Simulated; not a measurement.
**Ga2Cu: response to strain**

Aim: deform Ga2Cu (equal xx and yy strain of -1 %) and compute stress, forces and field gradients with LAPW, PAW and all-electron datasets made for the crystal.

Program: an electronic-structure code. Level of theory: DFT PBEsol, scalar-relativistic. These are calculated values, not measurements.

## (1) The starting structure

Symmetry: P4/mmm, No. 123, tetragonal system. The conventional cell has a = 2.830 Å, b = 2.830 Å, c = 5.839 Å, α = 90.00°, β = 90.00°, γ = 90.00°. Ga (site symmetry 4mm) is surrounded by 1 Ga at 2.39 Å and 4 Cu at 2.64 Å. Cu (site symmetry 4/mmm) has 8 Ga at 2.64 Å and 4 Cu at 2.83 Å in its first shell of neighbours.

Structure file:

```
CELL_PARAMETERS angstrom
2.83000 0.00000 0.00000
0.00000 2.83000 0.00000
0.00000 0.00000 5.83900
ATOMIC_POSITIONS crystal
Ga 0.50000 0.50000 0.29500
Ga 0.50000 0.50000 0.70500
Cu 0.00000 0.00000 0.00000
```

Atoms are numbered in the order of the input: Ga1, Ga2, Cu3.

## (2) The deformed structure

Space group P4/mmm before, P4/mmm after.

## (3) All-electron LAPW

File input.yaml:

```yaml
crystal:
  lattice:
    - [2.8017, 0.0, 0.0]
    - [0.0, 2.8017, 0.0]
    - [0.0, 0.0, 5.839]
  atoms:
    - { symbol: Ga, position: [0.5, 0.5, 0.295] }
    - { symbol: Ga, position: [0.5, 0.5, 0.705] }
    - { symbol: Cu, position: [0.0, 0.0, 0.0] }
kpoints:
  mp_grid: { grid: [14, 14, 7] }
  band_path:
    path:
      - [0.0, 0.0, 0.0]
      - [0.0, 0.5, 0.0]
      - [0.5, 0.5, 0.0]
      - [0.0, 0.0, 0.0]
      - [0.0, 0.0, 0.5]
      - [0.0, 0.5, 0.5]
      - [0.5, 0.5, 0.5]
      - [0.0, 0.0, 0.5]
      - [0.0, 0.5, 0.0]
    npoints: 5
scf:
  occupations: { method: fermi_dirac, width: 0.08 }
hamiltonian:
  xc: pbesol
  pseudopotentials: { kind: all_electron, lapw: { basis_error: 0.001 } }
output:
  forces: true
  stress: true
  eigenvalues: true
```

On the command line:

```bash
dft run input.yaml --threads 1 --pin off --max-ram 4096MiB --backend cpu --events-out ev --progress --plain --runs-dir out
```

Standard output:

```text
LAPW: plane waves up to 9.450 Å⁻¹, error target 1.0e-3 eV per atom; small_component_spin mean_spin; Cu in spheres of 1.202 Å, 19 of its electrons in bands, Dirac shells []; Ga in spheres of 1.197 Å, 21 of its electrons in bands, Dirac shells []
Engine: dft
Pseudopotentials: kind: all_electron
Pseudopotential: Ga, LAPW, valence charge 21, Koelling and Harmon's equation, gaussian nucleus
Pseudopotential: Cu, LAPW, valence charge 19, Koelling and Harmon's equation, gaussian nucleus
Functional definition: PBEsol
  exchange = pbesol_x
  correlation = pbesol_c
Crystal: 3 atoms, lattice volume = 45.833 Å³
Basis set: ecut = 340.2661946679195 eV, 641 PW (Γ), exchange–correlation at level 2
Bands: 37, of which v1, the nominal top of the filled ones, is band 31 counted from 1 (30 counted from 0)
Symmetry: 16 space group operations
Space group: P4/mmm (ITA 123), of the structure as read, at distance tolerance 3.6e-5 Å
k-points: 144 of 1372
Non-local potential: Ga, projectors of the file, none
Non-local potential: Cu, projectors of the file, none
Initial density: superposition of atomic densities (chi_scale 0.1, normalization cell, long waves kept (reshape's long-wave potential 0.03 eV rms))
Initial wavefunctions: plane waves of lowest kinetic energy (no species holds an atomic orbital)
Functional: x = pbesol(κ = 0.804, μ = 0.12345679012345678), c = pbesol(β = 0.046)
iter 1 solved again at ethr=5.86e-3 eV; its pass at ethr=1.00e-1 eV (dr2=3.58e0 eV) is discarded
SCF iter   1: F=—  HF=-150720.092310 eV  |F-HF|=—  |Δ(HF+E_count)|=         —  Δρ=6.57e-2  dr2=3.58e0  ethr=5.86e-3  ⟨swp⟩=2.0  Hψ=33210  notcnv=0
preconditioner: auto → Kerker (q_TF=auto, 2.861 Å⁻¹)  [metal: Δε(μ)=0.009 eV  Ē_g=15.263 eV  σ=0.080 eV  W_gap=0.03  n_scr=16 (ndim 8)  ℏωp=33.4 eV  f_vac=0.006  D(μ)=1.14/eV (n_scr^D=2)]
SCF iter   2: F=—  HF=-150725.319378 eV  |F-HF|=—  |Δ(HF+E_count)|=    5.23e0  Δρ=4.64e-2  dr2=2.41e0  ethr=5.86e-3  ⟨swp⟩=3.0  Hψ=16895  notcnv=0
SCF iter   3: F=—  HF=-150719.446590 eV  |F-HF|=—  |Δ(HF+E_count)|=    5.87e0  Δρ=2.49e-2  dr2=7.18e-1  ethr=3.95e-3  ⟨swp⟩=2.1  Hψ=14760  notcnv=0
SCF iter   4: F=—  HF=-150718.306280 eV  |F-HF|=—  |Δ(HF+E_count)|=    1.14e0  Δρ=1.38e-2  dr2=1.08e-1  ethr=1.18e-3  ⟨swp⟩=3.0  Hψ=16469  notcnv=0
SCF iter   5: F=—  HF=-150718.255069 eV  |F-HF|=—  |Δ(HF+E_count)|=         —  Δρ=5.80e-3  dr2=1.47e-2  ethr=1.78e-4  ⟨swp⟩=2.0  Hψ=15001  notcnv=0
the basis was enlarged: its passes take 85.6 KiB over the memory plan, 1 of 1 planned eigensolver slots
SCF iter   6: F=—  HF=-150718.241700 eV  |F-HF|=—  |Δ(HF+E_count)|=   1.34e-2  Δρ=2.75e-3  dr2=3.86e-3  ethr=2.41e-5  ⟨swp⟩=2.0  Hψ=14998  notcnv=0
iter 7 solved again at ethr=4.46e-7 eV; its pass at ethr=6.32e-6 eV (dr2=2.72e-4 eV) is discarded
SCF iter   7: F=—  HF=-150718.240677 eV  |F-HF|=—  |Δ(HF+E_count)|=   1.02e-3  Δρ=6.87e-4  dr2=2.72e-4  ethr=4.46e-7  ⟨swp⟩=2.0  Hψ=25914  notcnv=0
SCF iter   8: F=—  HF=-150718.240605 eV  |F-HF|=—  |Δ(HF+E_count)|=   7.20e-5  Δρ=2.58e-4  dr2=7.10e-5  ethr=4.45e-7  ⟨swp⟩=2.2  Hψ=15044  notcnv=0
SCF iter   9: F=—  HF=-150718.240558 eV  |F-HF|=—  |Δ(HF+E_count)|=   4.64e-5  Δρ=7.30e-5  dr2=4.91e-6  ethr=1.16e-7  ⟨swp⟩=2.0  Hψ=14994  notcnv=0
SCF iter  10: F=—  HF=-150718.240556 eV  |F-HF|=—  |Δ(HF+E_count)|=   1.78e-6  Δρ=4.11e-5  dr2=1.28e-6  ethr=8.05e-9  ⟨swp⟩=2.1  Hψ=15003  notcnv=0
SCF iter  11: F=—  HF=-150718.240556 eV  |F-HF|=—  |Δ(HF+E_count)|=   5.94e-7  Δρ=1.02e-5  dr2=8.30e-8  ethr=2.09e-9  ⟨swp⟩=2.0  Hψ=14996  notcnv=0
SCF iter  12: F=-150718.240556 eV  HF=-150718.240556 eV  |F-HF|=6.78e-9  |Δ(HF+E_count)|=   2.21e-8  Δρ=4.31e-6  dr2=1.84e-8  ethr=1.36e-10  ⟨swp⟩=2.0  Hψ=14994  notcnv=0
SCF 1 converged in 12 iterations: F = -150718.240556 eV  dr2 = 1.84e-8
NSCF: frozen V_eff on 41 k-points
SCF converged after 12 iterations
Free energy (F): -150718.240556 eV
Harris-Foulkes:  -150718.240556 eV  (|F-HF|=6.78e-9)
Internal energy: -150718.222661 eV  (E = F + TS)
E sigma→0 (E₀):  -150718.231608 eV
Entropy (-TS):   -0.017895 eV (-5.965 meV/atom)
Fermi energy:    14.148130 eV
--- Per-component energies (eV) ---
  E_band       = -1860.734203
  E_kinetic    = 153552.620828
  E_xc         = -5842.187529
  E_electrostatic = -298428.655960  (all electrons and nuclei)
  E_smearing   = -0.017895  (= −TS)
  E_closure    = 0.000000  (closes the sum)
  E_atoms      = -150706.972105  (free atoms, spherical and without spin; not in F)
  Σ components = -150718.240556   (vs F -150718.240556, Δ=0.00e0)
  Basis errors (estimates in eV, not in F): energy 3.6e-4 per atom: plane waves 3.4e-4 (1.8e-4 summed), levels above the bands 4.3e-30, relativity 8.0e-9, radial functions 2.7e-5, core shells 5.0e-10; eigenvalues (radial functions only) 2.2e-6; not estimated: angular momenta, meshes, grids; target (lapw.basis_error) 1.0e-3; muffin-tin radii Cu 1.202 Å, Ga 1.197 Å
--- Forces (eV/Å), atoms counted from 1 ---
  atom   1  Ga    -0.00000000     0.00000000    -0.96565144
  atom   2  Ga     0.00000000     0.00000000     0.96565144
  atom   3  Cu     0.00000000     0.00000000     0.00000000
  max |Σ_I F_I| component: 1.11e-16 eV/Å
--- Stress (GPa, compression-positive) ---
       -2.844358      -0.000000       0.000000
       -0.000000      -2.844358      -0.000000
        0.000000      -0.000000      -0.538849
  P = ⅓ Tr σ = -2.0759 GPa (-20.759 kbar)
--- Band table (eV; the first three rows and the last of 144) ---
  k-point 0: bands = ["-129.3045", "-129.3027", "-98.8406", "-80.2128", "-80.2128", "-80.2112", "-80.2112", "-80.1929", "-80.1725", "-56.4051", "-56.3371", "-56.3371", "-1.1413", "-1.0658", "-1.0075", "-0.7905", "-0.7905", "-0.6952", "-0.6409", "-0.6170", "-0.5853", "-0.5853", "2.6524", "6.5522", "7.8018", "10.0212", "10.8031", "10.8789", "10.8789", "11.2381", "20.2638", "20.9234", "20.9234", "22.8983", "24.7572", "24.9393", "24.9393"]
  k-point 1: bands = ["-129.3045", "-129.3027", "-98.8406", "-80.2128", "-80.2128", "-80.2112", "-80.2112", "-80.1929", "-80.1725", "-56.4051", "-56.3371", "-56.3371", "-1.1337", "-1.0647", "-1.0087", "-0.7892", "-0.7892", "-0.7010", "-0.6406", "-0.6174", "-0.5866", "-0.5866", "2.7429", "5.8661", "8.5641", "10.0212", "10.8775", "10.8775", "10.8835", "11.2381", "18.8910", "21.0379", "21.0379", "24.3716", "24.4451", "24.4451", "24.7965"]
  k-point 2: bands = ["-129.3045", "-129.3027", "-98.8406", "-80.2128", "-80.2128", "-80.2112", "-80.2112", "-80.1929", "-80.1725", "-56.4051", "-56.3371", "-56.3371", "-1.1159", "-1.0619", "-1.0115", "-0.7863", "-0.7863", "-0.7147", "-0.6398", "-0.6181", "-0.5897", "-0.5897", "3.0151", "4.9280", "9.5419", "10.0212", "10.8745", "10.8745", "11.2381", "11.2816", "16.9079", "21.3766", "21.3766", "23.5416", "23.5416", "24.9024", "25.9221"]
  k-point 143: bands = ["-129.3039", "-129.3022", "-98.8382", "-80.2173", "-80.2173", "-80.2156", "-80.2156", "-80.1921", "-80.1719", "-56.4020", "-56.3542", "-56.3542", "-0.9753", "-0.9543", "-0.9543", "-0.9496", "-0.9308", "-0.7171", "-0.7171", "-0.5143", "-0.4975", "-0.4643", "8.9793", "9.8127", "9.8127", "10.8410", "11.5911", "11.7913", "13.1182", "13.1182", "14.3738", "14.3738", "15.3071", "17.1001", "17.5818", "19.3033", "21.8741"]
```

Run time: 2 min. Hardware: 1 thread of Arm Neoverse V1, shared host; peak memory 0.82 GiB.

This run gives: pressure -2.08 GPa; no gap; largest force 0.966 eV/Å.

## (4) PAW with frozen cores

File input.yaml:

```yaml
crystal:
  lattice:
    - [2.8017, 0.0, 0.0]
    - [0.0, 2.8017, 0.0]
    - [0.0, 0.0, 5.839]
  atoms:
    - { symbol: Ga, position: [0.5, 0.5, 0.295] }
    - { symbol: Ga, position: [0.5, 0.5, 0.705] }
    - { symbol: Cu, position: [0.0, 0.0, 0.0] }
kpoints:
  mp_grid: { grid: [14, 14, 7] }
scf:
  occupations: { method: fermi_dirac, width: 0.08 }
hamiltonian:
  xc: pbesol
  pseudopotentials: { kind: paw }
output:
  forces: true
  stress: true
  eigenvalues: true
  efg: { contact_densities: true }
```

On the command line:

```bash
dft run input.yaml --threads 1 --pin off --max-ram 4096MiB --backend cpu --events-out ev --progress --plain --runs-dir out
```

Standard output:

```text
Engine: dft
Pseudopotentials: kind: paw
Pseudopotential: Ga, paw, valence charge 13, recommended cutoff 420 eV (normal)
Pseudopotential: Cu, paw, valence charge 19, recommended cutoff 420 eV (normal)
Functional definition: PBEsol
  exchange = pbesol_x
  correlation = pbesol_c
Crystal: 3 atoms, lattice volume = 45.833 Å³
Basis set: ecut = 420 eV, 911 PW (Γ), exchange–correlation on 40×40×80 points (8 copies of the dense FFT grid, shifted against one another)
Bands: 27, of which v1, the nominal top of the filled ones, is band 23 counted from 1 (22 counted from 0)
Symmetry: 16 space group operations
Space group: P4/mmm (ITA 123), of the structure as read, at distance tolerance 3.6e-5 Å
k-points: 144 of 1372
Non-local potential: Ga, projectors of the file, l = 0: 2, l = 1: 2, l = 2: 3, l = 3: 1
Non-local potential: Cu, projectors of the file, l = 0: 3, l = 1: 2, l = 2: 3, l = 3: 1
PAW form: soft (Blöchl's): semilocal exchange-correlation on the pseudo side does not see the compensation charge
PAW frozen core: Ga, regenerated for the run's functional, and the local potential with it (the file was generated under x = pbe(κ = 0.804, μ = 0.2195149727645171), c = pbe(β = 0.06672455060314922))
PAW frozen core: Cu, regenerated for the run's functional, and the local potential with it (the file was generated under x = pbe(κ = 0.804, μ = 0.2195149727645171), c = pbe(β = 0.06672455060314922))
PAW one-centre angular grid: Ga, 590 points (default); XC on 64 Gauss nodes
PAW one-centre angular grid: Cu, 590 points (default); XC on 64 Gauss nodes
Initial density: superposition of atomic densities (neutral atoms: chi_scale 0, normalization atom), corrected by the library's trained network
Initial wavefunctions: pseudopotential atomic-orbital guess
Functional: x = pbesol(κ = 0.804, μ = 0.12345679012345678), c = pbesol(β = 0.046)
SCF iter   1: F=—  HF=-14075.435755 eV  |F-HF|=—  |Δ(HF+E_count)|=         —  Δρ=1.22e-2  dr2=4.15e-2  ethr=1.77e-3  ⟨swp⟩=5.4  Hψ=14143  notcnv=0
preconditioner: auto → Kerker (q_TF=auto, 2.720 Å⁻¹)  [metal: Δε(μ)=0.018 eV  Ē_g=14.348 eV  σ=0.080 eV  W_gap=0.06  n_scr=16 (ndim 8)  ℏωp=33.4 eV  f_vac=0.005  D(μ)=0.86/eV (n_scr^D=2)]
SCF iter   2: F=—  HF=-14075.428488 eV  |F-HF|=—  |Δ(HF+E_count)|=   7.27e-3  Δρ=1.22e-3  dr2=7.97e-4  ethr=9.22e-5  ⟨swp⟩=2.1  Hψ=6714  notcnv=0  defer=19
SCF iter   3: F=—  HF=-14075.428059 eV  |F-HF|=—  |Δ(HF+E_count)|=   4.30e-4  Δρ=1.48e-3  dr2=1.04e-3  ethr=1.77e-6  ⟨swp⟩=2.1  Hψ=6961  notcnv=0  defer=19
SCF iter   4: F=—  HF=-14075.427819 eV  |F-HF|=—  |Δ(HF+E_count)|=   2.40e-4  Δρ=2.58e-4  dr2=7.70e-5  ethr=1.77e-6  ⟨swp⟩=2.1  Hψ=4741  notcnv=0  defer=19
SCF iter   5: F=—  HF=-14075.427829 eV  |F-HF|=—  |Δ(HF+E_count)|=   1.04e-5  Δρ=2.07e-4  dr2=2.04e-5  ethr=1.71e-7  ⟨swp⟩=2.0  Hψ=6513  notcnv=0  defer=19
SCF iter   6: F=—  HF=-14075.427816 eV  |F-HF|=—  |Δ(HF+E_count)|=   1.30e-5  Δρ=7.41e-5  dr2=4.53e-6  ethr=4.53e-8  ⟨swp⟩=2.0  Hψ=6473  notcnv=0  defer=19
SCF iter   7: F=—  HF=-14075.427818 eV  |F-HF|=—  |Δ(HF+E_count)|=   1.43e-6  Δρ=2.64e-5  dr2=8.63e-7  ethr=1.01e-8  ⟨swp⟩=2.0  Hψ=6522  notcnv=0  defer=19
SCF iter   8: F=-14075.427817 eV  HF=-14075.427818 eV  |F-HF|=3.48e-8  |Δ(HF+E_count)|=   1.21e-7  Δρ=6.87e-6  dr2=4.11e-8  ethr=2.22e-10  ⟨swp⟩=3.5  Hψ=16331  notcnv=0
SCF 1 converged in 8 iterations: F = -14075.427817 eV  dr2 = 4.11e-8
SCF converged after 8 iterations
Free energy (F): -14075.427817 eV
Harris-Foulkes:  -14075.427818 eV  (|F-HF|=3.48e-8)
Internal energy: -14075.409922 eV  (E = F + TS)
E sigma→0 (E₀):  -14075.418870 eV
Entropy (-TS):   -0.017896 eV (-5.965 meV/atom)
Fermi energy:    12.491754 eV
--- Per-component energies (eV) ---
  E_band       = -455.834345
  E_kinetic    = 532.001478
  E_local      = -8514.686646  (includes V_loc(G=0)·N_el)
  E_nonlocal   = 1240.712875
  E_hartree    = 3893.029790
  E_xc         = -227.294652
  E_vxc        = -233.083699  (∫ρ·V_xc dr)
  E_paw        = -5522.250903  (= ΣΔE_a)
  E_vpaw       = -1266.841386  (= ΣTr[D̂ρ^β])
  E_aug_tail   = 0.000020  (compensation charges beyond the density's cutoff)
  E_ewald      = -5478.854041
  E_core_change = 1.932158  (= ΣΔE_core)
  E_smearing   = -0.017896  (= −TS)
  E_closure    = -0.000000  (closes the sum)
  Σ components = -14075.427817   (vs F -14075.427817, Δ=0.00e0)
--- Forces (eV/Å), atoms counted from 1 ---
  atom   1  Ga    -0.00000000     0.00000000    -0.96748657
  atom   2  Ga     0.00000000     0.00000000     0.96748657
  atom   3  Cu    -0.00000000     0.00000000     0.00000000
  max |Σ_I F_I| component: 1.11e-16 eV/Å
--- Stress (GPa, compression-positive) ---
       -2.892793      -0.000000       0.000000
       -0.000000      -2.892793      -0.000000
        0.000000      -0.000000      -0.574113
  P = ⅓ Tr σ = -2.1199 GPa (-21.199 kbar)
--- PAW observables at the nuclei: V_zz in 10²¹ V/m², potentials from the cell's mean, atoms counted from 1 ---
  atom   1  Ga V_zz =    -5.589440   η = 0.0000   by run symmetry: allowed
            electrostatic potential = -4135.338366 V   contact ρ = 187057.058600 e/Å³
  atom   2  Ga V_zz =    -5.589440   η = 0.0000   by run symmetry: allowed
            electrostatic potential = -4135.338366 V   contact ρ = 187057.058600 e/Å³
  atom   3  Cu V_zz =    +0.590686   η = 0.0000   by run symmetry: allowed
            electrostatic potential = -3758.358972 V   contact ρ = 147253.627479 e/Å³
--- Band table (eV; the first three rows and the last of 144) ---
  k-point 0: bands = ["-100.5007", "-58.0649", "-57.9922", "-57.9922", "-2.8063", "-2.7329", "-2.6746", "-2.4564", "-2.4564", "-2.3609", "-2.3084", "-2.2846", "-2.2515", "-2.2515", "0.9956", "4.8944", "6.1451", "8.3658", "9.1445", "9.2206", "9.2206", "9.5826", "18.6044", "19.2628", "19.2628", "21.2404", "23.1014"]
  k-point 1: bands = ["-100.5007", "-58.0649", "-57.9922", "-57.9922", "-2.7988", "-2.7317", "-2.6758", "-2.4551", "-2.4551", "-2.3667", "-2.3081", "-2.2849", "-2.2528", "-2.2528", "1.0861", "4.2084", "6.9072", "8.3659", "9.2192", "9.2192", "9.2251", "9.5826", "17.2331", "19.3773", "19.3773", "22.7126", "22.7794"]
  k-point 2: bands = ["-100.5007", "-58.0649", "-57.9922", "-57.9922", "-2.7810", "-2.7289", "-2.6786", "-2.4522", "-2.4522", "-2.3804", "-2.3073", "-2.2857", "-2.2558", "-2.2558", "1.3582", "3.2704", "7.8844", "8.3659", "9.2161", "9.2161", "9.5826", "9.6240", "15.2508", "19.7155", "19.7155", "21.8777", "21.8777"]
  k-point 143: bands = ["-100.4983", "-58.0618", "-58.0093", "-58.0093", "-2.6423", "-2.6198", "-2.6198", "-2.6149", "-2.5978", "-2.3832", "-2.3832", "-2.1820", "-2.1653", "-2.1303", "7.3242", "8.1551", "8.1551", "9.1821", "9.9359", "10.1360", "11.4616", "11.4616", "12.7175", "12.7175", "13.6508", "15.4421", "15.9246"]
```

Wall time 13 s (1 thread of Arm Neoverse V1, shared host); peak memory 0.46 GiB.

This run gives: pressure -2.12 GPa; no gap; largest force 0.967 eV/Å; Vzz Ga1 -5.59 (η = 0.00), Cu3 0.59 (η = 0.00) (10²¹ V/m²).

(Part 1 of 2 ends here.)
